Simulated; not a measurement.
**TlSn(001) (P4/mmm bulk, slab 14 Å thick): relaxation and tunnelling images**

Aim: relax TlSn(001) (P4/mmm bulk, slab 14 Å thick), then simulate its STM images at several biases.

Method: DFT PBE, scalar-relativistic, plane waves, PAW.

**1. The system as given**

Symmetry: P4/mmm, No. 123, tetragonal system. The conventional cell has a = 3.615 Å, b = 3.615 Å, c = 33.125 Å, α = 90.00°, β = 90.00°, γ = 90.00°. Sn (site symmetry 4mm) has 4 Tl at 3.36 Å and 4 Sn at 3.61 Å as nearest neighbours. Around Tl (site symmetry 4mm) lie 8 Sn at 3.36 Å and 4 Tl at 3.61 Å. Sn (site symmetry 4mm) is surrounded by 8 Tl at 3.36 Å and 4 Sn at 3.61 Å. Tl (site symmetry 4/mmm) is surrounded by 8 Sn at 3.36 Å and 4 Tl at 3.61 Å.

As a file:

```cif
data_structure
_symmetry_space_group_name_H-M 'P4/mmm'
_symmetry_Int_Tables_number 123
_cell_length_a 3.6147
_cell_length_b 3.6147
_cell_length_c 33.1250
_cell_angle_alpha 90.000
_cell_angle_beta 90.000
_cell_angle_gamma 90.000
_cell_volume 432.82
loop_
_atom_site_label
_atom_site_type_symbol
_atom_site_symmetry_multiplicity
_atom_site_Wyckoff_symbol
_atom_site_fract_x
_atom_site_fract_y
_atom_site_fract_z
_atom_site_occupancy
Sn1 Sn 2 h 0.50000 0.50000 0.30189 1
Tl1 Tl 2 g 0.00000 0.00000 0.36792 1
Sn2 Sn 2 h 0.50000 0.50000 0.43396 1
Tl2 Tl 1 b 0.00000 0.00000 0.50000 1
```

Slab cut from the bulk at the bulk's listed lattice constants, lower half held.

**2. Relaxing the atoms**

File input.yaml:

```yaml
crystal:
  lattice:
    - [3.61472987, 0.0, 0.0]
    - [0.0, 3.61472987, 0.0]
    - [0.0, 0.0, 33.1249997825]
  atoms:
    - { symbol: Sn, position: [0.5, 0.5, 0.3018867944] }
    - { symbol: Tl, position: [0.0, 0.0, 0.3679245265] }
    - { symbol: Sn, position: [0.5, 0.5, 0.4339622679] }
    - { symbol: Tl, position: [0.0, 0.0, 0.5] }
    - { symbol: Sn, position: [0.5, 0.5, 0.5660377321] }
    - { symbol: Tl, position: [0.0, 0.0, 0.6320754735] }
    - { symbol: Sn, position: [0.5, 0.5, 0.6981132056] }
basis:
  ecutwfc: 420.0
  fft_grid_basis: typed
kpoints:
  mp_grid: { grid: [7, 7, 1] }
hamiltonian:
  xc: pbe
  pseudopotentials: { kind: paw }
scf:
  occupations: { method: gaussian, width: 0.1 }
output:
  forces: true
  eigenvalues: true
efield:
  axis: 3
  dipole_correction: true
  ramp_width: 0.04
relax:
  adjacent_minimum: "off"
  f_tol: 0.04
  max_steps: 40
  constraints: [{ sites: [0, 1, 2] }]
```

On the command line:

```sh
$ dft run input.yaml --threads 1 --pin off --max-ram 2211MiB --backend cpu --events-out ev --progress --plain --runs-dir out
```

The log of the run, shortened:

```text
Warning: RAYON_NUM_THREADS=1 ignored (pool sized by the plan → 1); use --threads N
[...]
Pseudopotentials: kind: paw
Pseudopotential: Sn, paw, valence charge 14, recommended cutoff 420 eV (normal), Sn.paw
Pseudopotential: Tl, paw, valence charge 13, recommended cutoff 420 eV (normal), Tl.paw
Functional definition: PBE
[...]
Crystal: 7 atoms, lattice volume = 432.820 Å³
Basis set: ecut = 420 eV, 8439 PW (Γ), exchange–correlation on 50×50×450 points (8 copies of the dense FFT grid, shifted against one another)
Bands: 57, of which v1, the nominal top of the filled ones, is band 48 counted from 1 (47 counted from 0)
Symmetry: 8 space group operations
k-points: 10 of 49
[...]
SCF iter   1: F=—  HF=-58427.899216 eV  |F-HF|=—  |Δ(HF+E_count)|=         —  Δρ=1.64e-3  dr2=1.44e-1  ethr=1.77e-3  p=0.000 e·Å  D=5.93e-14 V/Å  ΔV_dip=-0.00 eV  dr2_dipole=1.59e-7  V_vac-E_F(+/−)=4.20/4.20 eV  ⟨swp⟩=7.5  Hψ=2344  notcnv=0
[...]
relax step   1: F+E_penalty+E_count = -58427.88620412 eV  Δ(F+E_penalty+E_count) = +0.000e0 eV  max|allowed force component| = 1.484e-1 eV/Å  Δτ_max = 0.0000 Å  (6 SCF iters, dr2 threshold 4.00e-5 eV, accepted)
[...]
relax step   3: F+E_penalty+E_count = -58427.94478679 eV  Δ(F+E_penalty+E_count) = -2.054e-2 eV  max|allowed force component| = 3.127e-2 eV/Å  Δτ_max = 0.2000 Å  (7 SCF iters, accepted)
[...]
relax step   4: F+E_penalty+E_count = -58427.95146963 eV  Δ(F+E_penalty+E_count) = -6.683e-3 eV  max|allowed force component| = 1.023e-2 eV/Å  Δτ_max = 0.1822 Å  (7 SCF iters, accepted)
SCF converged after 7 iterations
Free energy (F): -58427.951470 eV
[...]
E sigma→0 (E₀):  -58427.943075 eV
Entropy (-TS):   -0.016790 eV (-2.399 meV/atom)
Fermi energy:    2.456504 eV
Dipole field:    D = -0.001095 V/Å  (p = -0.002619 e·Å, saw-weighted, corrected)
Work function:   Φ+ = 4.2952 eV   Φ− = 4.2589 eV
Levels:          The Fermi level and band energies are counted from a zero that moves with the ramp; work functions are not
[...]
--- Forces (eV/Å), atoms counted from 1 ---
  atom   1  Sn     0.00000000     0.00000000    -0.06966389
  atom   2  Tl     0.00000000     0.00000000    -0.12525151
  atom   3  Sn    -0.00000000     0.00000000     0.19023015
  atom   4  Tl     0.00000000     0.00000000     0.01023310
  atom   5  Sn    -0.00000000     0.00000000    -0.00708059
  atom   6  Tl     0.00000000     0.00000000     0.00227406
  atom   7  Sn    -0.00000000     0.00000000    -0.00075602
[...]
--- Band table (eV; the first three rows and the last of 10) ---
[...]
--- Relaxed structure (4 steps of the walk, 4 accepted, 0 SCFs on fresh bases) ---
  F+E_penalty+E_count = -58427.95146963 eV   max|allowed force component| = 1.023e-2 eV/Å
  atoms:
    - { symbol: Sn, position: [0.5, 0.5, 0.3018867944] }
    - { symbol: Tl, position: [0.0, 0.0, 0.3679245265] }
    - { symbol: Sn, position: [0.5, 0.5, 0.4339622679] }
    - { symbol: Tl, position: [-7.326007111929637e-35, 0.0, 0.5053739180634087] }
    - { symbol: Sn, position: [0.5, 0.5, 0.5761725071413679] }
    - { symbol: Tl, position: [-2.1312020689249852e-34, 0.0, 0.6476533294599067] }
    - { symbol: Sn, position: [0.5, 0.5, 0.7155415772645313] }
```

Run time: 3.4 min. Hardware: 1 thread of Arm Neoverse N1, shared host; peak memory 0.61 GiB.

Relaxation path:

| step | E - E(step 1) (eV/cell) | largest force component (eV/Å) |
| --- | --- | --- |
| 1 | 0.0000 | 0.1484 |
| 2 | -0.0380 | 0.0837 |
| 3 | -0.0586 | 0.0313 |
| 4 | -0.0653 | 0.0102 |

Step 1 is the start.

A dipole layer in the vacuum cancels the field that periodic copies would set up if the slab's two faces differ.

Atoms 1, 2, 3 (counted from 1; the input counts from 0) are held at their places.

This gives work function 4.30 eV (top face), 4.26 eV (bottom face).

[end of part 1 of 2]
